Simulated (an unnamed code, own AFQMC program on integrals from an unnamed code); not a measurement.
# InO₂ (doublet): AFQMC on the coupled-cluster ladder, def2-SVP

How near does AFQMC come to the top of the ladder for InO₂ (doublet)?

Method: def2-SVP, frozen cores; program: unnamed code, Gaussian basis, and an in-house AFQMC program on its integrals; all values are calculated.

Plan: PBE (unrestricted); r2SCAN (unrestricted); PBE0 (unrestricted); B3LYP (unrestricted); wB97M-V (unrestricted); CCSD(T) on UHF; B2PLYP (unrestricted); CCSDT(Q) on UHF; CCSD(T) on UHF; CCSD(T) on UHF; PBE (unrestricted); r2SCAN (unrestricted); PBE0 (unrestricted); B3LYP (unrestricted); wB97M-V (unrestricted); B2PLYP (unrestricted); Phaseless AFQMC, CISD trial on UHF.

18 further runs of the same task are left out: 2 that didn't finish, 16 set aside as unsound or not needed.

## 1. What is computed

The geometry is a PBE0/def2-TZVP stationary point (not a proven minimum) of the parent state, kept for this charge and spin. No spin-orbit coupling is included. Elements past krypton take def2 core potentials.

3 atoms, charge 0, spin multiplicity 2.

Atoms are counted from 1 here; the program's logs count them from 0.

Bond lengths: In1–O2 2.055 Å, In1–O3 2.055 Å. Angles: O2–In1–O3 112.6°.

## 2. PBE (unrestricted)

File in.yaml:

```yaml
crystal:
  periodic: [false, false, false]
  atoms:
    - {symbol: In, position_ang: [0.000000, -0.248386, 0.000000]}
    - {symbol: O, position_ang: [0.000000, 0.891259, -1.709721]}
    - {symbol: O, position_ang: [0.000000, 0.891259, 1.709721]}
basis:
  gaussian: {orbitals: def2-SVP}
magnetization: {spin_polarized: true, initial_magnetization: 1}
hamiltonian: {xc: {name: PBE}}
output: {orbitals: {seedname: orbitals}}
```

The run is started by

```sh
> dft run in.yaml --threads 1 --pin off --events-out ev --progress --plain --max-ram 5120MiB --backend cpu
```

What it wrote:

```text
Functional definition: PBE
  name "PBE"
  cite "Perdew, Burke & Ernzerhof, Phys. Rev. Lett. 77, 3865 (1996) doi:10.1103/PhysRevLett.77.3865"
  parent pbe
  parameter kappa = 0.804
  parameter beta = 0.06672455060314922
  exchange = pbe_x(kappa = kappa, mu = beta*pi^2/3)
  correlation = pbe_c(beta = beta)
602 factors; their error is unknown
mean field evaluation 1: about -9240.6470 eV, gradient 5.5e1 eV
mean field evaluation 2: about -8957.0366 eV, gradient 1.7e2 eV
mean field evaluation 4: about -9252.6504 eV, gradient 2.2e1 eV
mean field evaluation 8: about -9256.0661 eV, gradient 8.8e-1 eV
mean field evaluation 16: about -9256.0620 eV, gradient 2.2e-3 eV
mean field evaluation 32: about -9255.0107 eV, gradient 7.0e0 eV
mean field evaluation 64: about -9255.9237 eV, gradient 7.9e-1 eV
mean field evaluation 96: about -9255.4133 eV, gradient 3.3e0 eV
mean field evaluation 128: about -9255.5494 eV, gradient 1.6e0 eV
mean field evaluation 160: about -9255.9674 eV, gradient 3.6e0 eV
mean field -9256.06195885 eV, -340.1540030034 hartree, gradient 3.6e-6 eV, S^2 0.969914; 15 other end points of the search recorded, 0 dependent functions left out
reference -9256.06199883 eV, -340.1540044727 hartree; 19, 18 occupied and 35, 36 virtual orbitals, 602 factors
Total energy: -9256.06199883 eV, -340.1540044727 hartree
```

It took 13 s on 1 thread of AMD EPYC 7R13 (Zen 3), shared host; peak memory 1.9 GiB.

From the report: ⟨S²⟩ of the determinant 0.970 (pure doublet: 0.75).

## 3. r2SCAN (unrestricted)

Changes to in.yaml since step 2:

```diff
@@ -9,3 +9,2 @@
 magnetization: {spin_polarized: true, initial_magnetization: 1}
-hamiltonian: {xc: {name: PBE}}
-output: {orbitals: {seedname: orbitals}}
+hamiltonian: {xc: {name: r2SCAN}}
```

Launched as before.

What it wrote, cut to the lines that bear on the results:

```text
Functional definition: r2SCAN
  name "r2SCAN"
  cite "Furness, Kaplan, Ning, Perdew & Sun, J. Phys. Chem. Lett. 11, 8208 (2020) doi:10.1021/acs.jpclett.0c02405"
  cite "Furness, Kaplan, Ning, Perdew & Sun, J. Phys. Chem. Lett. 11, 9248 (2020) doi:10.1021/acs.jpclett.0c03077"
  parent r2scan
[...]
602 factors; their error is unknown
[...]
mean field -9259.87655149 eV, -340.2941866976 hartree, gradient 1.4e-6 eV, S^2 1.441164; 17 other end points of the search recorded, 0 dependent functions left out
reference -9259.87657030 eV, -340.2941873888 hartree; 19, 18 occupied and 35, 36 virtual orbitals, 602 factors
Total energy: -9259.87657030 eV, -340.2941873888 hartree
```

Wall time 26 s (1 thread of AMD EPYC 7R13 (Zen 3), shared host); peak memory 1.9 GiB.

From the report: ⟨S²⟩ of the determinant 1.441 (pure doublet: 0.75). The determinant is far from a pure spin state, so its energy mixes those of several spin states (harmless only where they are near-degenerate, as at dissociation).

## 4. PBE0 (unrestricted)

Changes to in.yaml since step 3:

```diff
@@ -9,2 +9,3 @@
 magnetization: {spin_polarized: true, initial_magnetization: 1}
-hamiltonian: {xc: {name: r2SCAN}}
+hamiltonian: {xc: {name: PBE0}}
+output: {orbitals: {seedname: orbitals}}
```

Launched as before.

What it wrote, cut to the lines that bear on the results:

```text
Functional definition: PBE0
  name "PBE0"
  cite "Adamo & Barone, J. Chem. Phys. 110, 6158 (1999) doi:10.1063/1.478522"
  cite "Perdew, Burke & Ernzerhof, Phys. Rev. Lett. 77, 3865 (1996) doi:10.1103/PhysRevLett.77.3865"
  parent pbe
[...]
591 factors; integrals over basis functions are off by at most 2.4e-4 eV
[...]
mean field -9255.38530559 eV, -340.1291364551 hartree, gradient 2.9e-6 eV, S^2 1.531784; 6 other end points of the search recorded, 0 dependent functions left out
reference -9255.38533564 eV, -340.1291375593 hartree; 19, 18 occupied and 35, 36 virtual orbitals, 591 factors
Total energy: -9255.38533564 eV, -340.1291375593 hartree
```

It took 7 s on 1 thread of AMD EPYC 7R13 (Zen 3), shared host; peak memory 1.9 GiB.

From the report: ⟨S²⟩ of the determinant 1.532 (pure doublet: 0.75). The determinant is far from a pure spin state, so its energy mixes those of several spin states (harmless only where they are near-degenerate, as at dissociation).

## 5. B3LYP (unrestricted)

Changes to in.yaml since step 4:

```diff
@@ -9,3 +9,2 @@
 magnetization: {spin_polarized: true, initial_magnetization: 1}
-hamiltonian: {xc: {name: PBE0}}
-output: {orbitals: {seedname: orbitals}}
+hamiltonian: {xc: {name: B3LYP}}
```

Same command.

What it wrote, cut to the lines that bear on the results:

```text
Functional definition: B3LYP
  name "B3LYP"
  cite "Stephens, Devlin, Chabalowski & Frisch, J. Phys. Chem. 98, 11623 (1994) doi:10.1021/j100096a001"
  cite "Becke, Phys. Rev. A 38, 3098 (1988) doi:10.1103/PhysRevA.38.3098"
  cite "Lee, Yang & Parr, Phys. Rev. B 37, 785 (1988) doi:10.1103/PhysRevB.37.785"
  cite "Vosko, Wilk & Nusair, Can. J. Phys. 58, 1200 (1980) doi:10.1139/p80-159"
[...]
591 factors; integrals over basis functions are off by at most 2.4e-4 eV
[...]
mean field -9261.57727250 eV, -340.3566870419 hartree, gradient 1.7e-6 eV, S^2 1.441816; 7 other end points of the search recorded, 0 dependent functions left out
reference -9261.57747646 eV, -340.3566945372 hartree; 19, 18 occupied and 35, 36 virtual orbitals, 591 factors
Total energy: -9261.57747646 eV, -340.3566945372 hartree
```

Wall time 5.5 s (1 thread of AMD EPYC 7R13 (Zen 3), shared host); peak memory 1.9 GiB.

From the report: ⟨S²⟩ of the determinant 1.442 (pure doublet: 0.75). The determinant is far from a pure spin state, so its energy mixes those of several spin states (harmless only where they are near-degenerate, as at dissociation).

## 6. wB97M-V (unrestricted)

Changes to in.yaml since step 5:

```diff
@@ -9,2 +9,3 @@
 magnetization: {spin_polarized: true, initial_magnetization: 1}
-hamiltonian: {xc: {name: B3LYP}}
+hamiltonian: {xc: {name: wB97M-V}}
+output: {orbitals: {seedname: orbitals}}
```

Launched as before.

What it wrote, cut to the lines that bear on the results:

```text
Functional definition: wB97M-V
  name "wB97M-V"
  cite "Mardirossian & Head-Gordon, J. Chem. Phys. 144, 214110 (2016) doi:10.1063/1.4952647"
  cite "Becke, J. Chem. Phys. 107, 8554 (1997) doi:10.1063/1.475007"
  cite "Vydrov & Van Voorhis, J. Chem. Phys. 133, 244103 (2010) doi:10.1063/1.3521275"
  # Of w^i u^j: cxij and so on, Table III.
[...]
  gx(w, u) = 1 - cx + cx01*u + cx10*w
  gss(w, u) = css00 + css04*u^4 + css10*w + css20*w^2 + css43*w^4*u^3
  gos(w, u) = cos00 + cos10*w + (cos20 + cos21*u)*w^2 + (cos60 + cos61*u)*w^6
[...]
      + integral(e_c_pw_mod_opposite_spin*gos(b97_w_opposite, b97_u_opposite)) + vv10(b, c)
591 factors; integrals over basis functions are off by at most 2.4e-4 eV
129 factors; integrals over basis functions are off by at most 7.1e-6 eV
[...]
mean field -9256.98660729 eV, -340.1879832069 hartree, gradient 1.9e-6 eV, S^2 1.652800; 9 other end points of the search recorded, 0 dependent functions left out
reference -9256.98665275 eV, -340.1879848776 hartree; 19, 18 occupied and 35, 36 virtual orbitals, 591 factors
Total energy: -9256.98665275 eV, -340.1879848776 hartree
```

Wall time 24 s (1 thread of AMD EPYC 7R13 (Zen 3), shared host); peak memory 1.9 GiB.

From the report: ⟨S²⟩ of the determinant 1.653 (pure doublet: 0.75). The determinant is far from a pure spin state, so its energy mixes those of several spin states (harmless only where they are near-degenerate, as at dissociation).

## 7. CCSD(T) on UHF

Changes to in.yaml since step 6:

```diff
@@ -9,3 +9,2 @@
 magnetization: {spin_polarized: true, initial_magnetization: 1}
-hamiltonian: {xc: {name: wB97M-V}}
-output: {orbitals: {seedname: orbitals}}
+correlation: {method: ccsd_t, electrons: outside_noble_gas, hamiltonian_folder: ham}
```

The run is started by

```sh
> dft run in.yaml --threads 1 --pin off --events-out ev --progress --plain --max-ram 15360MiB --backend cuda --devices 0, --max-vram 18GiB
```

What it wrote, cut to the lines that bear on the results:

```text
Functional definition: HF
  name "HF"
  cite "Fock, Z. Phys. 61, 126 (1930) doi:10.1007/BF01340294"
  parent pbe
[...]
591 factors; integrals over basis functions are off by at most 2.4e-4 eV
[...]
mean field -9216.66947964 eV, -338.7063560939 hartree, gradient 2.2e-6 eV, S^2 1.765728; 35 other end points of the search recorded, 0 dependent functions left out
determinant -9216.66947964 eV, -338.7063560939 hartree, with singles and doubles -9226.08681821 eV, -339.0524369028 hartree
determinant -9216.59616516 eV, -338.7036618365 hartree, with singles and doubles -9226.11408825 eV, -339.0534390584 hartree
determinant -9216.58470180 eV, -338.7032405658 hartree, with singles and doubles -9225.99739936 eV, -339.0491508209 hartree
determinant -9216.51382190 eV, -338.7006357775 hartree, with singles and doubles -9225.87329748 eV, -339.0445901608 hartree
[...]
determinant -9216.40022306 eV, -338.6964610970 hartree, with singles and doubles -9225.74653020 eV, -339.0399315494 hartree
determinant -9214.37712950 eV, -338.6221137802 hartree, with singles and doubles -9225.87572532 eV, -339.0446793822 hartree
determinant -9214.32646554 eV, -338.6202519139 hartree, with singles and doubles -9225.80197949 eV, -339.0419692732 hartree
[...]
11 core orbitals not correlated, not the lowest: weight in the atoms' cores, before any rotation towards them, 0.597 or more for the frozen orbitals, at most 0.384 for the correlated occupied ones
reference -9214.37712952 eV, -338.6221137806 hartree; 8, 7 occupied and 35, 36 virtual orbitals, 591 factors
second order -10.50066300 eV of doubles, -0.00000000 eV of singles
cycle   1  -10.40571272 eV  change    1.7e-2 eV  update   1.8e-1
[...]
cycle  44  -11.49859095 eV  change   -1.1e-5 eV  update   7.0e-6
perturbative correction -0.65505396 eV, -0.0240727890 hartree
WARN: these amplitudes may be one of several solutions (largest doubles amplitude 0.27, level shift 0.25 eV)
Total energy: -9226.53077443 eV, -339.0687519931 hartree
```

It took 83 s on 1 × NVIDIA H100 80GB HBM3 with 1 thread of AMD EPYC 7R13 (Zen 3), shared host; peak host memory 1.9 GiB.

From the report: ⟨S²⟩ of the determinant 0.765 (pure doublet: 0.75); correlation -12.1536 eV; T1 0.092; largest double amplitude 0.27. The report flags that the cluster equations may have other roots.

This run also writes the integrals to the folder ham.

## 8. B2PLYP (unrestricted)

Changes to in.yaml since step 7:

```diff
@@ -9,2 +9,3 @@
 magnetization: {spin_polarized: true, initial_magnetization: 1}
-correlation: {method: ccsd_t, electrons: outside_noble_gas, hamiltonian_folder: ham}
+hamiltonian: {xc: {name: B2PLYP}}
+correlation: {electrons: outside_noble_gas}
```

The run is started by

```sh
> dft run in.yaml --threads 1 --pin off --events-out ev --progress --plain --max-ram 5120MiB --backend cpu
```

What it wrote, cut to the lines that bear on the results:

```text
Functional definition: B2PLYP
  name "B2PLYP"
  cite "Grimme, J. Chem. Phys. 124, 034108 (2006) doi:10.1063/1.2148954"
  cite "Becke, Phys. Rev. A 38, 3098 (1988) doi:10.1103/PhysRevA.38.3098"
  cite "Lee, Yang & Parr, Phys. Rev. B 37, 785 (1988) doi:10.1103/PhysRevB.37.785"
[...]
591 factors; integrals over basis functions are off by at most 2.4e-4 eV
[...]
mean field -9245.56456642 eV, -339.7682309474 hartree, gradient 2.9e-6 eV, S^2 1.715747; 13 other end points of the search recorded, 0 dependent functions left out
11 core orbitals not correlated, not the lowest: weight in the atoms' cores, before any rotation towards them, 0.662 or more for the frozen orbitals, at most 0.327 for the correlated occupied ones
reference -9245.56469205 eV, -339.7682355640 hartree; 8, 7 occupied and 35, 36 virtual orbitals, 591 factors
second order -11.02910562 eV of doubles, -0.00000000 eV of singles
Total energy: -9248.54255057 eV, -339.8776698461 hartree
```

Run time: 14 s. Hardware: 1 thread of AMD EPYC 7R13 (Zen 3), shared host; peak memory 1.9 GiB.

From the report: ⟨S²⟩ of the determinant 1.716 (pure doublet: 0.75). The determinant is far from a pure spin state, so its energy mixes those of several spin states (harmless only where they are near-degenerate, as at dissociation).

## 9. CCSDT(Q) on UHF

Changes to in.yaml since step 8:

```diff
@@ -9,3 +9,2 @@
 magnetization: {spin_polarized: true, initial_magnetization: 1}
-hamiltonian: {xc: {name: B2PLYP}}
-correlation: {electrons: outside_noble_gas}
+correlation: {method: ccsdt_q, electrons: outside_noble_gas}
```

The run is started by

```sh
> dft run in.yaml --threads 1 --pin off --events-out ev --progress --plain --max-ram 15360MiB --backend cuda --devices 0, --max-vram 18GiB
```

What it wrote, cut to the lines that bear on the results:

```text
Functional definition: HF
  name "HF"
  cite "Fock, Z. Phys. 61, 126 (1930) doi:10.1007/BF01340294"
  parent pbe
[...]
1052 factors; integrals over basis functions are off by at most 9.4e-8 eV
[...]
mean field -9216.66984348 eV, -338.7063694647 hartree, gradient 2.5e-6 eV, S^2 1.765728; 35 other end points of the search recorded, 0 dependent functions left out
determinant -9216.66984348 eV, -338.7063694647 hartree, with singles and doubles -9226.08720020 eV, -339.0524509408 hartree
determinant -9216.59652916 eV, -338.7036752132 hartree, with singles and doubles -9226.11446666 eV, -339.0534529647 hartree
determinant -9216.58506534 eV, -338.7032539255 hartree, with singles and doubles -9225.99778061 eV, -339.0491648317 hartree
determinant -9216.51418679 eV, -338.7006491869 hartree, with singles and doubles -9225.87368148 eV, -339.0446042725 hartree
[...]
determinant -9216.40058721 eV, -338.6964744792 hartree, with singles and doubles -9225.74691388 eV, -339.0399456492 hartree
determinant -9214.37748332 eV, -338.6221267825 hartree, with singles and doubles -9225.87610054 eV, -339.0446931714 hartree
determinant -9214.32681743 eV, -338.6202648457 hartree, with singles and doubles -9225.80235762 eV, -339.0419831689 hartree
[...]
11 core orbitals not correlated, not the lowest: weight in the atoms' cores, before any rotation towards them, 0.597 or more for the frozen orbitals, at most 0.384 for the correlated occupied ones
reference -9214.37748333 eV, -338.6221267830 hartree; 8, 7 occupied and 35, 36 virtual orbitals, 1052 factors
second order -10.50071605 eV of doubles, -0.00000000 eV of singles
cycle   1  -10.40574671 eV  change    1.7e-2 eV  update   1.9e-1
[...]
cycle  75  -12.18225747 eV  change   -3.2e-7 eV  update   6.4e-7
perturbative correction -0.29332560 eV, -0.0107795168 hartree
WARN: these amplitudes may be one of several solutions (largest doubles amplitude 0.36, level shift 0.25 eV)
Total energy: -9226.85306640 eV, -339.0805960044 hartree
```

Wall time 65 s (1 × NVIDIA H100 80GB HBM3 with 1 thread of AMD EPYC 7R13 (Zen 3), shared host); peak host memory 1.9 GiB.

From the report: ⟨S²⟩ of the determinant 0.765 (pure doublet: 0.75); correlation -12.4756 eV; T1 0.122; largest double amplitude 0.36. The report flags that the cluster equations may have other roots.

## 10. CCSD(T) on UHF

Changes to in.yaml since step 9:

```diff
@@ -7,4 +7,4 @@
 basis:
-  gaussian: {orbitals: def2-SVP}
+  gaussian: {orbitals: def2-TZVPP}
 magnetization: {spin_polarized: true, initial_magnetization: 1}
-correlation: {method: ccsdt_q, electrons: outside_noble_gas}
+correlation: {method: ccsd_t, electrons: outside_noble_gas}
```

The command is unchanged.

What it wrote, cut to the lines that bear on the results:

```text
Functional definition: HF
  name "HF"
  cite "Fock, Z. Phys. 61, 126 (1930) doi:10.1007/BF01340294"
  parent pbe
[...]
893 factors; integrals over basis functions are off by at most 8.7e-4 eV
[...]
mean field -9222.25473911 eV, -338.9116105935 hartree, gradient 3.4e-6 eV, S^2 1.769492; 32 other end points of the search recorded, 0 dependent functions left out
determinant -9222.25473911 eV, -338.9116105935 hartree, with singles and doubles -9234.40200777 eV, -339.3580144832 hartree
determinant -9222.18657921 eV, -338.9091057632 hartree, with singles and doubles -9234.42594253 eV, -339.3588940691 hartree
determinant -9222.16321884 eV, -338.9082472857 hartree, with singles and doubles -9234.30844678 eV, -339.3545761800 hartree
determinant -9222.10144790 eV, -338.9059772454 hartree, with singles and doubles -9234.20239273 eV, -339.3506787657 hartree
[...]
determinant -9221.98249599 eV, -338.9016058436 hartree, with singles and doubles -9234.05512348 eV, -339.3452667206 hartree
determinant -9221.80413133 eV, -338.8950510631 hartree, with singles and doubles -9233.89870285 eV, -339.3395183683 hartree
determinant -9219.99888604 eV, -338.8287095223 hartree, with singles and doubles -9234.17786193 eV, -339.3497772754 hartree
determinant -9219.94263646 eV, -338.8266423882 hartree, with singles and doubles -9234.08112065 eV, -339.3462220989 hartree
11 core orbitals not correlated, not the lowest: weight in the atoms' cores, before any rotation towards them, 0.701 or more for the frozen orbitals, at most 0.281 for the correlated occupied ones
reference -9219.99888604 eV, -338.8287095224 hartree; 8, 7 occupied and 93, 94 virtual orbitals, 893 factors
second order -13.55358175 eV of doubles, -0.00000000 eV of singles
cycle   1  -14.17898298 eV  change   -7.1e-6 eV  update   1.1e-5
perturbative correction -0.83674139 eV, -0.0307496790 hartree
Total energy: -9235.01461041 eV, -339.3805272149 hartree
```

It took 53 s on 1 × NVIDIA H100 80GB HBM3 with 1 thread of AMD EPYC 7R13 (Zen 3), shared host; peak host memory 1.9 GiB.

From the report: ⟨S²⟩ of the determinant 0.767 (pure doublet: 0.75); correlation -15.0157 eV; T1 0.072; largest double amplitude 0.22.

## 11. CCSD(T) on UHF

Changes to in.yaml since step 10:

```diff
@@ -7,3 +7,3 @@
 basis:
-  gaussian: {orbitals: def2-TZVPP}
+  gaussian: {orbitals: "def2-QZVPP.json"}
 magnetization: {spin_polarized: true, initial_magnetization: 1}
```

Same command.

What it wrote, cut to the lines that bear on the results:

```text
Functional definition: HF
  name "HF"
  cite "Fock, Z. Phys. 61, 126 (1930) doi:10.1007/BF01340294"
  parent pbe
[...]
1264 factors; integrals over basis functions are off by at most 6.8e-4 eV
[...]
mean field -9222.48634036 eV, -338.9201217825 hartree, gradient 6.7e-6 eV, S^2 1.770301; 24 other end points of the search recorded, 0 dependent functions left out
determinant -9222.48634036 eV, -338.9201217825 hartree, with singles and doubles -9235.69488693 eV, -339.4055269158 hartree
determinant -9222.42033855 eV, -338.9176962608 hartree, with singles and doubles -9235.72228573 eV, -339.4065338030 hartree
determinant -9222.39552539 eV, -338.9167843937 hartree, with singles and doubles -9235.59801430 eV, -339.4019669125 hartree
determinant -9222.33458441 eV, -338.9145448543 hartree, with singles and doubles -9235.48806351 eV, -339.3979262953 hartree
[...]
determinant -9222.24896211 eV, -338.9113982928 hartree, with singles and doubles -9235.39957067 eV, -339.3946742435 hartree
determinant -9222.21700941 eV, -338.9102240524 hartree, with singles and doubles -9235.22388381 eV, -339.3882178706 hartree
determinant -9222.04265661 eV, -338.9038167054 hartree, with singles and doubles -9235.07495448 eV, -339.3827448185 hartree
determinant -9220.23915830 eV, -338.8375393648 hartree, with singles and doubles -9235.35444933 eV, -339.3930160648 hartree
11 core orbitals not correlated, not the lowest: weight in the atoms' cores, before any rotation towards them, 0.703 or more for the frozen orbitals, at most 0.279 for the correlated occupied ones
reference -9220.23915830 eV, -338.8375393648 hartree; 8, 7 occupied and 177, 178 virtual orbitals, 1264 factors
second order -14.67239682 eV of doubles, -0.00000000 eV of singles
cycle   1  -15.11529684 eV  change   -5.8e-6 eV  update   1.0e-5
perturbative correction -0.91446559 eV, -0.0336059907 hartree
Total energy: -9236.26892073 eV, -339.4266222689 hartree
```

It took 82 s on 1 × NVIDIA H100 80GB HBM3 with 1 thread of AMD EPYC 7R13 (Zen 3), shared host; peak host memory 1.9 GiB.

From the report: ⟨S²⟩ of the determinant 0.768 (pure doublet: 0.75); correlation -16.0298 eV; T1 0.068; largest double amplitude 0.21.

## 12. PBE (unrestricted)

Changes to in.yaml since step 11:

```diff
@@ -7,4 +7,5 @@
 basis:
-  gaussian: {orbitals: "def2-QZVPP.json"}
+  gaussian: {orbitals: def2-TZVP}
 magnetization: {spin_polarized: true, initial_magnetization: 1}
-correlation: {method: ccsd_t, electrons: outside_noble_gas}
+hamiltonian: {xc: {name: PBE}}
+output: {orbitals: {seedname: orbitals}}
```

The run is started by

```sh
> dft run in.yaml --threads 1 --pin off --events-out ev --progress --plain --max-ram 5120MiB --backend cpu
```

What it wrote, cut to the lines that bear on the results:

```text
Functional definition: PBE
  name "PBE"
  cite "Perdew, Burke & Ernzerhof, Phys. Rev. Lett. 77, 3865 (1996) doi:10.1103/PhysRevLett.77.3865"
  parent pbe
[...]
690 factors; their error is unknown
[...]
mean field -9261.57978192 eV, -340.3567792612 hartree, gradient 4.2e-6 eV, S^2 0.929174; 14 other end points of the search recorded, 0 dependent functions left out
reference -9261.57983289 eV, -340.3567811345 hartree; 19, 18 occupied and 93, 94 virtual orbitals, 690 factors
Total energy: -9261.57983289 eV, -340.3567811345 hartree
```

It took 22 s on 1 thread of AMD EPYC 7R13 (Zen 3), shared host; peak memory 1.9 GiB.

From the report: ⟨S²⟩ of the determinant 0.929 (pure doublet: 0.75).

[end of part 1 of 2]
